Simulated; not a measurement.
# BeH2: one candidate of a structure search, part 3 of 4

The task: take a trial cell of BeH2 to zero force and stress.

DFT PBE, scalar-relativistic, plane waves, PAW. Earlier steps stand in the parts before.

## 4. Full relaxation

The end of the coarse run is made exact in the group found at a tolerance of 0.06 Å and reduced to its primitive cell.

input.yaml reads:

```yaml
crystal:
  lattice:
    - [-1.0559406534, 1.0559406534, 4.185513629]
    - [1.0559406534, -1.0559406534, 4.185513629]
    - [1.0559406534, 1.0559406534, -4.185513629]
  atoms:
    - { symbol: Be, position: [0.0, 0.0, 0.0] }
    - { symbol: H, position: [0.6194925868, 0.6194925868, 0.0] }
    - { symbol: H, position: [0.3805074132, 0.3805074132, 0.0] }
basis:
  ecutwfc: 420
kpoints:
  mp_grid: { grid: [30, 30, 30] }
hamiltonian:
  xc: pbe
scf:
  occupations: { method: gaussian, width: 0.1 }
output:
  forces: true
  stress: true
  eigenvalues: true
  write_density: true
  write_potential: true
  elf: true
  volumetric_format: npy
relax:
  adjacent_minimum: "off"
  f_tol: 0.01
  max_steps: 80
  cell: { stress_tol: 0.05 }
```

Launch:

```sh
$ dft run input.yaml --threads 1 --pin off --max-ram 2048MiB --backend cpu --events-out ev --progress --plain --runs-dir out
```

Output:

```text
Warning: RAYON_NUM_THREADS=1 ignored (pool sized by the plan → 1); use --threads N
basis.fft_grid_basis auto: the FFT boxes are laid along the combinations [[1, -1, 0], [0, 1, 0], [1, 0, 1]] of the cell's own vectors, 2.987, 4.444 and 2.112 Å long. The dense box has 20×30×15 points. Along the cell's own vectors, as sized, it would have 30×30×30, 3.00 times as many. Of the 16 symmetry operations that the crystal satisfies within crystal.symmetry.tolerance (time reversal apart; of a slab, those that keep its plane) the dense box along the cell's own vectors carries 16, and the one as laid loses 14 of those. basis.fft_grid_basis: typed keeps the cell's own vectors: state it where this run's energies or levels are differenced outside the engine with another run's, or held beside a run that keeps those vectors. Those combinations have planes normal to reciprocal vector 3, as the cell's own vectors have. Each planar average written beside output.write_density, output.write_potential has a row for each plane of the box: 15. The volumetric files lie along those combinations, not along the cell's own vectors: a cube or XSF file states them, and fields.json those of NumPy files.
Engine: dft, x86_64-unknown-linux-gnu
Pseudopotentials: kind: paw
Pseudopotential: Be, paw, valence charge 2, recommended cutoff 420 eV (normal), Be.paw
Pseudopotential: H, paw, valence charge 1, recommended cutoff 420 eV (normal), H.paw
Functional definition: PBE
  parameter kappa = 0.804
  parameter beta = 0.06672455060314922
  exchange = pbe_x(kappa = kappa, mu = beta*pi^2/3)
  correlation = pbe_c(beta = beta)
Crystal: 3 atoms, lattice volume = 18.668 Å³
Basis set: ecut = 420 eV, 369 PW (Γ), FFT grids on a1−a2, a2, a1+a3, exchange–correlation on 40×60×30 points (8 copies of the dense FFT grid, shifted against one another)
Bands: 6, of which v1, the nominal top of the filled ones, is band 2 counted from 1 (1 counted from 0)
Symmetry: 16 space group operations
Space group: I4/mmm (ITA 139), of the structure as read, at distance tolerance 2.7e-5 Å
k-points: 1992 of 27000
Non-local potential: Be, projectors of the file, l = 0: 2, l = 1: 2, l = 2: 1
Non-local potential: H, projectors of the file, l = 0: 2, l = 1: 1
PAW form: soft (Blöchl's): semilocal exchange-correlation on the pseudo side does not see the compensation charge
PAW one-centre angular grid: Be, 110 points (default); XC on 64 Gauss nodes
PAW one-centre angular grid: H, 110 points (default); XC on 64 Gauss nodes
Initial density: superposition of atomic densities (neutral atoms: chi_scale 0, normalization atom), corrected by the library's trained network
Initial wavefunctions: pseudopotential atomic-orbital guess
Functional: x = pbe(κ = 0.804, μ = 0.2195149727645171), c = pbe(β = 0.06672455060314922)
SCF iter   1: F=—  HF=-122.517245 eV  |F-HF|=—  |Δ(HF+E_count)|=         —  Δρ=5.72e-3  dr2=6.96e-3  ethr=1.77e-3  ⟨swp⟩=5.3  Hψ=109764  notcnv=0
preconditioner: auto → none  [metal: Δε(μ)=0.004 eV  Ē_g=13.178 eV  σ=0.100 eV  W_gap=0.02  n_scr=2 (ndim 8)  ℏωp=17.2 eV  f_vac=0.000  D(μ)=0.54/eV (n_scr^D=2)  sad-step TF]
SCF iter   2: F=—  HF=-122.516937 eV  |F-HF|=—  |Δ(HF+E_count)|=   3.08e-4  Δρ=3.62e-3  dr2=2.73e-3  ethr=1.74e-4  ⟨swp⟩=1.0  Hψ=27888  notcnv=0
SCF iter   3: F=—  HF=-122.516688 eV  |F-HF|=—  |Δ(HF+E_count)|=   2.49e-4  Δρ=4.02e-4  dr2=5.62e-5  ethr=6.82e-5  ⟨swp⟩=1.8  Hψ=13851  notcnv=0
SCF iter   4: F=—  HF=-122.516653 eV  |F-HF|=—  |Δ(HF+E_count)|=   3.46e-5  Δρ=1.23e-4  dr2=1.52e-6  ethr=1.41e-6  ⟨swp⟩=1.7  Hψ=13556  notcnv=0
SCF iter   5: F=—  HF=-122.516656 eV  |F-HF|=—  |Δ(HF+E_count)|=   2.87e-6  Δρ=3.01e-5  dr2=2.75e-7  ethr=3.80e-8  ⟨swp⟩=2.5  Hψ=15644  notcnv=0
SCF iter   6: F=-122.516656 eV  HF=-122.516656 eV  |F-HF|=5.01e-10  |Δ(HF+E_count)|=   8.18e-8  Δρ=2.52e-6  dr2=1.21e-9  ethr=2.50e-9  ⟨swp⟩=8.4  Hψ=67199  notcnv=0
the search or the solves at the SCF's close seem to have found levels that the self-consistency loop had missed (the run counts 1). By its estimate they hold under 1e-12 electrons; where the run keeps them, the occupations were computed again with them
SCF 1 converged in 6 iterations: F = -122.516656 eV  dr2 = 1.21e-9
relax step   1: F+E_penalty+E_count = -122.51665603 eV  Δ(F+E_penalty+E_count) = +0.000e0 eV  max|allowed force component| = 7.222e-3 eV/Å  Δτ_max = 0.0000 Å  P = +0.212 GPa  Ω = 18.668 Å³  (6 SCF iters, dr2 threshold 1.00e-7 eV, accepted)
Crystal: 3 atoms, lattice volume = 18.545 Å³
Initial density: handed on by an earlier stage of this run
Initial wavefunctions: those handed on with the density
iter 1 solved again at ethr=6.05e-6 eV; its pass at ethr=3.10e-3 eV (dr2=2.42e-4 eV) is discarded
SCF iter   1: F=—  HF=-122.517559 eV  |F-HF|=—  |Δ(HF+E_count)|=         —  Δρ=1.14e-3  dr2=2.36e-4  ethr=6.05e-6  ⟨swp⟩=1.5  Hψ=115736  notcnv=0
preconditioner: auto → none  [metal: Δε(μ)=0.004 eV  Ē_g=13.193 eV  σ=0.100 eV  W_gap=0.02  n_scr=2 (ndim 8)  ℏωp=17.2 eV  f_vac=0.000  D(μ)=0.54/eV (n_scr^D=2)]
SCF iter   2: F=—  HF=-122.517492 eV  |F-HF|=—  |Δ(HF+E_count)|=   6.69e-5  Δρ=3.91e-4  dr2=1.20e-5  ethr=5.89e-6  ⟨swp⟩=1.6  Hψ=13396  notcnv=0
SCF iter   3: F=—  HF=-122.517499 eV  |F-HF|=—  |Δ(HF+E_count)|=   7.15e-6  Δρ=2.03e-4  dr2=2.92e-6  ethr=3.00e-7  ⟨swp⟩=1.2  Hψ=12701  notcnv=0
SCF iter   4: F=-122.517502 eV  HF=-122.517502 eV  |F-HF|=5.65e-9  |Δ(HF+E_count)|=   3.11e-6  Δρ=4.68e-6  dr2=2.69e-9  ethr=7.50e-9  ⟨swp⟩=6.7  Hψ=71245  notcnv=0
SCF 2 converged in 4 iterations: F = -122.517502 eV  dr2 = 2.69e-9
relax step   2: F+E_penalty+E_count = -122.51750198 eV  Δ(F+E_penalty+E_count) = -8.460e-4 eV  max|allowed force component| = 1.384e-2 eV/Å  Δτ_max = 0.0087 Å  P = +0.009 GPa  Ω = 18.545 Å³  energy of the carried Pulay correction = +1.564e-4 eV  (4 SCF iters, dr2 threshold 3.00e-7 eV, accepted)
Crystal: 3 atoms, lattice volume = 17.944 Å³
Basis set: ecut = 420 eV, 361 PW (Γ), FFT grids on a1−a2, a2, a1+a3, exchange–correlation on 40×60×30 points (8 copies of the dense FFT grid, shifted against one another)
iter 1 solved again at ethr=9.49e-5 eV; its pass at ethr=3.10e-3 eV (dr2=3.79e-3 eV) is discarded
SCF iter   1: F=—  HF=-122.518909 eV  |F-HF|=—  |Δ(HF+E_count)|=         —  Δρ=5.13e-3  dr2=3.66e-3  ethr=9.49e-5  ⟨swp⟩=1.0  Hψ=120769  notcnv=0
preconditioner: auto → none  [metal: Δε(μ)=0.001 eV  Ē_g=13.245 eV  σ=0.100 eV  W_gap=0.00  n_scr=2 (ndim 8)  ℏωp=17.5 eV  f_vac=0.000  D(μ)=0.60/eV (n_scr^D=2)]
SCF iter   2: F=—  HF=-122.518463 eV  |F-HF|=—  |Δ(HF+E_count)|=   4.46e-4  Δρ=1.92e-3  dr2=2.67e-4  ethr=9.16e-5  ⟨swp⟩=1.5  Hψ=13138  notcnv=0
SCF iter   3: F=—  HF=-122.518601 eV  |F-HF|=—  |Δ(HF+E_count)|=   1.38e-4  Δρ=9.86e-4  dr2=6.19e-5  ethr=6.67e-6  ⟨swp⟩=1.2  Hψ=12285  notcnv=0
SCF iter   4: F=—  HF=-122.518637 eV  |F-HF|=—  |Δ(HF+E_count)|=   3.65e-5  Δρ=2.15e-5  dr2=6.60e-8  ethr=3.61e-9  ⟨swp⟩=7.6  Hψ=86508  notcnv=0
SCF iter   5: F=-122.518637 eV  HF=-122.518637 eV  |F-HF|=2.07e-9  |Δ(HF+E_count)|=   8.99e-8  Δρ=3.61e-6  dr2=9.66e-10  ethr=1.65e-9  ⟨swp⟩=4.8  Hψ=48641  notcnv=0
SCF 3 converged in 5 iterations: F = -122.518637 eV  dr2 = 9.66e-10
relax step   3: F+E_penalty+E_count = -122.51863725 eV  Δ(F+E_penalty+E_count) = -1.135e-3 eV  max|allowed force component| = 6.107e-2 eV/Å  Δτ_max = 0.0487 Å  P = -0.695 GPa  Ω = 17.944 Å³  energy of the carried Pulay correction = +9.515e-4 eV  (5 SCF iters, dr2 threshold 1.44e-7 eV, accepted)
Crystal: 3 atoms, lattice volume = 18.003 Å³
iter 1 solved again at ethr=6.03e-6 eV; its pass at ethr=3.10e-3 eV (dr2=2.41e-4 eV) is discarded
SCF iter   1: F=—  HF=-122.519199 eV  |F-HF|=—  |Δ(HF+E_count)|=         —  Δρ=1.19e-3  dr2=2.37e-4  ethr=6.03e-6  ⟨swp⟩=1.0  Hψ=112864  notcnv=0
preconditioner: auto → none  [metal: Δε(μ)=0.001 eV  Ē_g=13.266 eV  σ=0.100 eV  W_gap=0.00  n_scr=2 (ndim 8)  ℏωp=17.5 eV  f_vac=0.000  D(μ)=0.58/eV (n_scr^D=2)]
SCF iter   2: F=—  HF=-122.519129 eV  |F-HF|=—  |Δ(HF+E_count)|=   6.96e-5  Δρ=4.85e-4  dr2=1.58e-5  ethr=5.94e-6  ⟨swp⟩=1.6  Hψ=13422  notcnv=0
SCF iter   3: F=—  HF=-122.519135 eV  |F-HF|=—  |Δ(HF+E_count)|=   5.45e-6  Δρ=2.33e-4  dr2=3.14e-6  ethr=3.94e-7  ⟨swp⟩=1.1  Hψ=12112  notcnv=0
SCF iter   4: F=-122.519137 eV  HF=-122.519137 eV  |F-HF|=1.61e-8  |Δ(HF+E_count)|=   2.41e-6  Δρ=1.50e-5  dr2=1.99e-8  ethr=7.50e-9  ⟨swp⟩=6.6  Hψ=67890  notcnv=0
SCF 4 converged in 4 iterations: F = -122.519137 eV  dr2 = 1.99e-8
relax step   4: F+E_penalty+E_count = -122.51913737 eV  Δ(F+E_penalty+E_count) = -5.001e-4 eV  max|allowed force component| = 1.549e-3 eV/Å  Δτ_max = 0.0133 Å  P = -0.235 GPa  Ω = 18.003 Å³  energy of the carried Pulay correction = +8.724e-4 eV  (4 SCF iters, dr2 threshold 3.00e-7 eV, accepted)
Crystal: 3 atoms, lattice volume = 18.018 Å³
iter 1 solved again at ethr=9.53e-7 eV; its pass at ethr=3.10e-3 eV (dr2=3.81e-5 eV) is discarded
SCF iter   1: F=—  HF=-122.519196 eV  |F-HF|=—  |Δ(HF+E_count)|=         —  Δρ=3.83e-4  dr2=3.74e-5  ethr=9.53e-7  ⟨swp⟩=1.1  Hψ=108639  notcnv=0
preconditioner: auto → none  [metal: Δε(μ)=0.004 eV  Ē_g=13.273 eV  σ=0.100 eV  W_gap=0.02  n_scr=2 (ndim 8)  ℏωp=17.5 eV  f_vac=0.000  D(μ)=0.58/eV (n_scr^D=2)]
SCF iter   2: F=—  HF=-122.519165 eV  |F-HF|=—  |Δ(HF+E_count)|=   3.15e-5  Δρ=1.42e-4  dr2=1.55e-6  ethr=9.34e-7  ⟨swp⟩=1.8  Hψ=13731  notcnv=0
SCF iter   3: F=-122.519165 eV  HF=-122.519165 eV  |F-HF|=1.69e-7  |Δ(HF+E_count)|=   2.91e-7  Δρ=6.73e-5  dr2=2.85e-7  ethr=7.50e-9  ⟨swp⟩=8.9  Hψ=77191  notcnv=0
SCF 5 converged in 3 iterations: F = -122.519165 eV  dr2 = 2.85e-7
relax step   5: F+E_penalty+E_count = -122.51916540 eV  Δ(F+E_penalty+E_count) = -2.803e-5 eV  max|allowed force component| = 1.543e-4 eV/Å  Δτ_max = 0.0026 Å  P = -0.078 GPa  Ω = 18.018 Å³  energy of the carried Pulay correction = +8.541e-4 eV  (3 SCF iters, dr2 threshold 3.00e-7 eV, accepted)
Crystal: 3 atoms, lattice volume = 17.976 Å³
iter 1 solved again at ethr=6.29e-8 eV; its pass at ethr=3.10e-3 eV (dr2=2.52e-6 eV) is discarded
SCF iter   1: F=—  HF=-122.519251 eV  |F-HF|=—  |Δ(HF+E_count)|=         —  Δρ=1.52e-4  dr2=2.54e-6  ethr=6.29e-8  ⟨swp⟩=2.0  Hψ=111690  notcnv=0
preconditioner: auto → none  [metal: Δε(μ)=0.002 eV  Ē_g=13.287 eV  σ=0.100 eV  W_gap=0.01  n_scr=2 (ndim 8)  ℏωp=17.5 eV  f_vac=0.000  D(μ)=0.58/eV (n_scr^D=2)]
SCF iter   2: F=—  HF=-122.519231 eV  |F-HF|=—  |Δ(HF+E_count)|=   2.03e-5  Δρ=6.33e-5  dr2=4.65e-7  ethr=6.29e-8  ⟨swp⟩=1.0  Hψ=11952  notcnv=0
SCF iter   3: F=-122.519231 eV  HF=-122.519231 eV  |F-HF|=7.01e-9  |Δ(HF+E_count)|=   5.31e-8  Δρ=1.05e-5  dr2=1.82e-8  ethr=6.16e-10  ⟨swp⟩=5.6  Hψ=49617  notcnv=0
SCF 6 converged in 3 iterations: F = -122.519231 eV  dr2 = 1.82e-8
relax step   6: F+E_penalty+E_count = -122.51923125 eV  Δ(F+E_penalty+E_count) = -6.584e-5 eV  max|allowed force component| = 2.488e-4 eV/Å  Δτ_max = 0.0017 Å  P = +0.001 GPa  Ω = 17.976 Å³  energy of the carried Pulay correction = +9.121e-4 eV  (3 SCF iters, dr2 threshold 2.46e-8 eV, accepted)
Basis set: ecut = 420 eV, 361 PW (Γ), FFT grids on a1−a2, a2, a1+a3, exchange–correlation on 48×60×30 points (8 copies of the dense FFT grid, shifted against one another)
Initial wavefunctions: pseudopotential atomic-orbital guess (no wavefunctions were taken with the density)
iter 1 solved again at ethr=9.74e-8 eV; its pass at ethr=3.10e-3 eV (dr2=3.89e-6 eV) is discarded
SCF iter   1: F=—  HF=-122.518485 eV  |F-HF|=—  |Δ(HF+E_count)|=         —  Δρ=1.77e-4  dr2=3.82e-7  ethr=9.74e-8  ⟨swp⟩=2.6  Hψ=140138  notcnv=0
SCF iter   2: F=—  HF=-122.518482 eV  |F-HF|=—  |Δ(HF+E_count)|=   3.01e-6  Δρ=8.93e-5  dr2=9.62e-8  ethr=9.56e-9  ⟨swp⟩=2.0  Hψ=15774  notcnv=0
SCF iter   3: F=—  HF=-122.518486 eV  |F-HF|=—  |Δ(HF+E_count)|=   4.89e-6  Δρ=2.57e-6  dr2=1.46e-9  ethr=2.40e-9  ⟨swp⟩=2.0  Hψ=15831  notcnv=0
SCF iter   4: F=—  HF=-122.518486 eV  |F-HF|=—  |Δ(HF+E_count)|=  1.93e-10  Δρ=7.39e-7  dr2=5.02e-11  ethr=3.65e-11  ⟨swp⟩=1.8  Hψ=14002  notcnv=0
SCF iter   5: F=-122.518486 eV  HF=-122.518486 eV  |F-HF|=7.60e-12  |Δ(HF+E_count)|=  8.23e-11  Δρ=1.23e-7  dr2=9.57e-13  ethr=1.00e-12  ⟨swp⟩=5.0  Hψ=33866  notcnv=0
SCF 7 converged in 5 iterations: F = -122.518486 eV  dr2 = 9.57e-13
relax step   7: F+E_penalty+E_count = -122.51848643 eV  Δ(F+E_penalty+E_count) = +7.448e-4 eV  max|allowed force component| = 8.410e-5 eV/Å  Δτ_max = 0.0000 Å  P = -0.031 GPa  Ω = 17.976 Å³  stress off target by 7.58e-2 GPa  SCF on the basis re-selected at this cell (its energy is not comparable with the rows above)  (5 SCF iters)
basis re-selected at this cell: Δ(F+E_penalty+E_count) = +7.448e-4 eV, ΔP = -0.033 GPa vs the last step (what re-selecting the basis moved, of the pressure what is left beyond the Pulay correction that the steps carried, after the strain that the cell walked since its last selection, with what the two solves' SCF thresholds leave and, on support functions, any second-order correction that the steps lacked; it is no measure of the basis error at this ecutwfc). The dense FFT grid was sized anew with the basis: this SCF ran on 24×30×15 points, the steps before it on 20×30×15, so part of this shift can come from that change (see relax.cell in the input reference). This SCF's stress stands 7.58e-2 GPa from its target on what of the cell is left free (relax.cell.stress_tol is 5.00e-2 GPa) and its largest allowed force component is 8.41e-5 eV/Å (relax.f_tol is 1.00e-2 eV/Å): not within both, so this SCF does not close the relaxation
Crystal: 3 atoms, lattice volume = 17.910 Å³
Basis set: ecut = 420 eV, 345 PW (Γ), FFT grids on a1−a2, a2, a1+a3, exchange–correlation on 48×60×30 points (8 copies of the dense FFT grid, shifted against one another)
iter 1 solved again at ethr=4.13e-7 eV; its pass at ethr=3.10e-3 eV (dr2=1.65e-5 eV) is discarded
SCF iter   1: F=—  HF=-122.518610 eV  |F-HF|=—  |Δ(HF+E_count)|=         —  Δρ=3.82e-4  dr2=1.62e-5  ethr=4.13e-7  ⟨swp⟩=2.0  Hψ=111305  notcnv=0
preconditioner: auto → none  [metal: Δε(μ)=0.002 eV  Ē_g=13.303 eV  σ=0.100 eV  W_gap=0.01  n_scr=2 (ndim 8)  ℏωp=17.5 eV  f_vac=0.000  D(μ)=0.59/eV (n_scr^D=2)]
SCF iter   2: F=—  HF=-122.518594 eV  |F-HF|=—  |Δ(HF+E_count)|=   1.64e-5  Δρ=1.50e-4  dr2=1.69e-6  ethr=4.04e-7  ⟨swp⟩=1.3  Hψ=12753  notcnv=0
SCF iter   3: F=—  HF=-122.518595 eV  |F-HF|=—  |Δ(HF+E_count)|=   1.09e-6  Δρ=6.78e-5  dr2=3.24e-7  ethr=4.23e-8  ⟨swp⟩=1.3  Hψ=12664  notcnv=0
SCF iter   4: F=-122.518595 eV  HF=-122.518595 eV  |F-HF|=5.78e-10  |Δ(HF+E_count)|=   2.85e-7  Δρ=2.11e-6  dr2=4.21e-10  ethr=3.59e-10  ⟨swp⟩=5.3  Hψ=50435  notcnv=0
SCF 8 converged in 4 iterations: F = -122.518595 eV  dr2 = 4.21e-10
relax step   8: F+E_penalty+E_count = -122.51859515 eV  Δ(F+E_penalty+E_count) = -1.087e-4 eV  max|allowed force component| = 8.956e-4 eV/Å  Δτ_max = 0.0035 Å  P = +0.005 GPa  Ω = 17.910 Å³  energy of the carried Pulay correction = +8.961e-5 eV  (4 SCF iters, dr2 threshold 1.44e-8 eV, accepted)
iter 1 solved again at ethr=8.59e-8 eV; its pass at ethr=3.10e-3 eV (dr2=3.44e-6 eV) is discarded
SCF iter   1: F=—  HF=-122.518522 eV  |F-HF|=—  |Δ(HF+E_count)|=         —  Δρ=1.56e-5  dr2=5.38e-9  ethr=8.59e-8  ⟨swp⟩=2.7  Hψ=139636  notcnv=0
SCF iter   2: F=—  HF=-122.518505 eV  |F-HF|=—  |Δ(HF+E_count)|=   1.65e-5  Δρ=7.70e-6  dr2=1.09e-9  ethr=1.35e-10  ⟨swp⟩=2.4  Hψ=15920  notcnv=0
SCF iter   3: F=—  HF=-122.518505 eV  |F-HF|=—  |Δ(HF+E_count)|=   8.37e-9  Δρ=1.57e-6  dr2=1.28e-10  ethr=2.73e-11  ⟨swp⟩=2.0  Hψ=15850  notcnv=0
SCF iter   4: F=-122.518505 eV  HF=-122.518505 eV  |F-HF|=1.76e-12  |Δ(HF+E_count)|=  2.81e-10  Δρ=1.08e-7  dr2=1.25e-12  ethr=1.00e-12  ⟨swp⟩=5.2  Hψ=34998  notcnv=0
SCF 9 converged in 4 iterations: F = -122.518505 eV  dr2 = 1.25e-12
relax step   9: F+E_penalty+E_count = -122.51850516 eV  Δ(F+E_penalty+E_count) = +8.999e-5 eV  max|allowed force component| = 8.844e-4 eV/Å  Δτ_max = 0.0000 Å  P = +0.003 GPa  Ω = 17.910 Å³  stress off target by 9.73e-3 GPa  SCF on the basis re-selected at this cell (its energy is not comparable with the rows above)  (4 SCF iters)
basis re-selected at this cell: Δ(F+E_penalty+E_count) = +8.999e-5 eV, ΔP = -0.002 GPa vs the last step (what re-selecting the basis moved, of the pressure what is left beyond the Pulay correction that the steps carried, after the strain that the cell walked since its last selection, with what the two solves' SCF thresholds leave and, on support functions, any second-order correction that the steps lacked; it is no measure of the basis error at this ecutwfc). This SCF's stress stands 9.73e-3 GPa from its target on what of the cell is left free (relax.cell.stress_tol is 5.00e-2 GPa) and its largest allowed force component is 8.84e-4 eV/Å (relax.f_tol is 1.00e-2 eV/Å): within both
SCF converged after 4 iterations
Free energy (F): -122.518505 eV
Harris-Foulkes:  -122.518505 eV  (|F-HF|=1.76e-12)
Internal energy: -122.515576 eV  (E = F + TS)
E sigma→0 (E₀):  -122.517040 eV
Entropy (-TS):   -0.002929 eV (-0.976 meV/atom)
Fermi energy:    4.342799 eV
--- Per-component energies (eV) ---
  E_band       = -6.929574
  E_kinetic    = 46.148547
  E_local      = -28.154420  (includes V_loc(G=0)·N_el)
  E_nonlocal   = 7.176227
  E_hartree    = 6.740097
  E_xc         = -36.992470
  E_vxc        = -43.135131  (∫ρ·V_xc dr)
  E_paw        = -60.347194  (= ΣΔE_a)
  E_vpaw       = -2.442721  (= ΣTr[D̂ρ^β])
  E_aug_tail   = -0.002268  (compensation charges beyond the density's cutoff)
  E_ewald      = -57.084095
  E_smearing   = -0.002929  (= −TS)
  E_closure    = 0.000000  (closes the sum)
  Σ components = -122.518505   (vs F -122.518505, Δ=0.00e0)
--- Forces (eV/Å), atoms counted from 1 ---
  atom   1  Be    -0.00000000    -0.00000000     0.00000000
  atom   2  H     -0.00000000     0.00000000     0.00088437
  atom   3  H      0.00000000     0.00000000    -0.00088437
  max |Σ_I F_I| component: 2.17e-19 eV/Å
--- Stress (GPa, compression-positive) ---
        0.008670       0.000000       0.000000
        0.000000       0.008670      -0.000000
        0.000000      -0.000000      -0.009726
  P = ⅓ Tr σ = 0.0025 GPa (0.025 kbar)
--- Band table (eV; the first three rows and the last of 1992) ---
  k-point 0: bands = ["-8.3693", "-2.4959", "5.5575", "18.3180", "18.3180", "19.7548"]
  k-point 1: bands = ["-8.3123", "-2.4269", "5.6115", "17.7443", "18.1360", "19.5080"]
  k-point 2: bands = ["-8.1417", "-2.2200", "5.7740", "16.4598", "17.6492", "18.8369"]
  k-point 1991: bands = ["-7.4544", "-4.8961", "12.8327", "13.0403", "18.1941", "18.1941"]
--- Relaxed structure (7 steps of the walk, 7 accepted, 2 SCFs on fresh bases) ---
  F+E_penalty+E_count = -122.51850516 eV   max|allowed force component| = 8.844e-4 eV/Å   (the final SCF, on the basis selected at the relaxed cell)
  cell:  # Å, volume = 17.9105 Å³
    - [-1.0579955722034142, 1.0579955722034142, 4.000178454327817]
    - [1.0579955722034142, -1.0579955722034142, 4.000178454327817]
    - [1.0579955722034142, 1.0579955722034142, -4.000178454327817]
  atoms:
    - { symbol: Be, position: [8.63456092121675e-20, 8.634560921216743e-20, -4.393508627883e-36] }
    - { symbol: H, position: [0.6250671222566713, 0.6250671222566713, -1.5856652865307103e-34] }
    - { symbol: H, position: [0.3749328777433287, 0.3749328777433287, -1.3070767280227808e-34] }
```

Run time: 79 s. Hardware: 1 thread of AMD EPYC 9R45 (Zen 5), shared host; peak memory 0.73 GiB.

The steps of the relaxation:

```
step  energy from step 1 (eV/cell)  largest force component (eV/Å)  pressure (GPa)  volume (Å³)
   1                        0.0000                          0.0072            0.21        18.67
   2                       -0.0008                          0.0138            0.01        18.55
   3                       -0.0020                          0.0611           -0.69        17.94
   4                       -0.0025                          0.0015           -0.23        18.00
   5                       -0.0025                          0.0002           -0.08        18.02
   6                       -0.0026                          0.0002            0.00        17.98
   7                       -0.0018                          0.0001           -0.03        17.98
   8                       -0.0019                          0.0009            0.00        17.91
   9                       -0.0018                          0.0009            0.00        17.91
```

Step 1 is the start. Steps 7, 9 each repeat the geometry before them on a plane-wave basis chosen anew, so the energy can jump there without any move.

Lengths and angles in the start's conventional setting:

|  | before | after | change |
| --- | --- | --- | --- |
| a (Å) | 2.112 | 2.116 | +0.2 % |
| b (Å) | 2.112 | 2.116 | +0.2 % |
| c (Å) | 8.371 | 8.000 | -4.4 % |
| volume (Å³/atom) | 6.22 | 5.97 | -4.1 % |
| shortest distance (Å) | 1.797 | 1.800 | +0.1 % |
| space group (0.01 Å) | I4/mmm | I4/mmm | same |

The run keeps the 16 symmetry operations of the start, so it could not have lowered the symmetry.

The maps below are laid out on this run's own conventional cell (a, b, c = 2.116, 2.116, 8.000 Å).

Density in a lattice plane of the grid's cell (edges 2.12 and 8.00 Å, at 0.000 of the third edge), which holds Be and H.

Ten even steps from ' ' (0.04 e/Å³) to '@' (1.33 e/Å³):
```
  ..........
  ..........
            
            
            
..          
%%==..  ..==
@@++::..::++
--::......::
............
--::......::
@@++::..::++
%%==..  ..==
..          
            
            
            
  ..........
  ..........
    ......  
```
Columns run along the first of these edges and rows up along the second, over one cell in 6 and 20 even steps from the bottom left corner. Atoms in the plane (fractional): Be at (0.00, 0.00), H at (0.00, 0.63), H at (0.00, 0.37).

ELF in the same plane.

Ten even steps from '0' (0.00) to '9' (1.00):
```
013431
234443
122222
000100
000000
973127
996269
997479
775457
333333
775457
997479
996269
972137
000000
000100
122222
234443
013431
002320
```
Columns run along the first of these edges and rows up along the second, over one cell in 6 and 20 even steps from the bottom left corner. Atoms in the plane (fractional): Be at (0.00, 0.00), H at (0.00, 0.63), H at (0.00, 0.37).

Both are smooth fields of the valence electrons: close to the nuclei they are not physical.

Outside the cores ELF peaks at 1.00 at H.

(Part 3 of 4 ends here.)
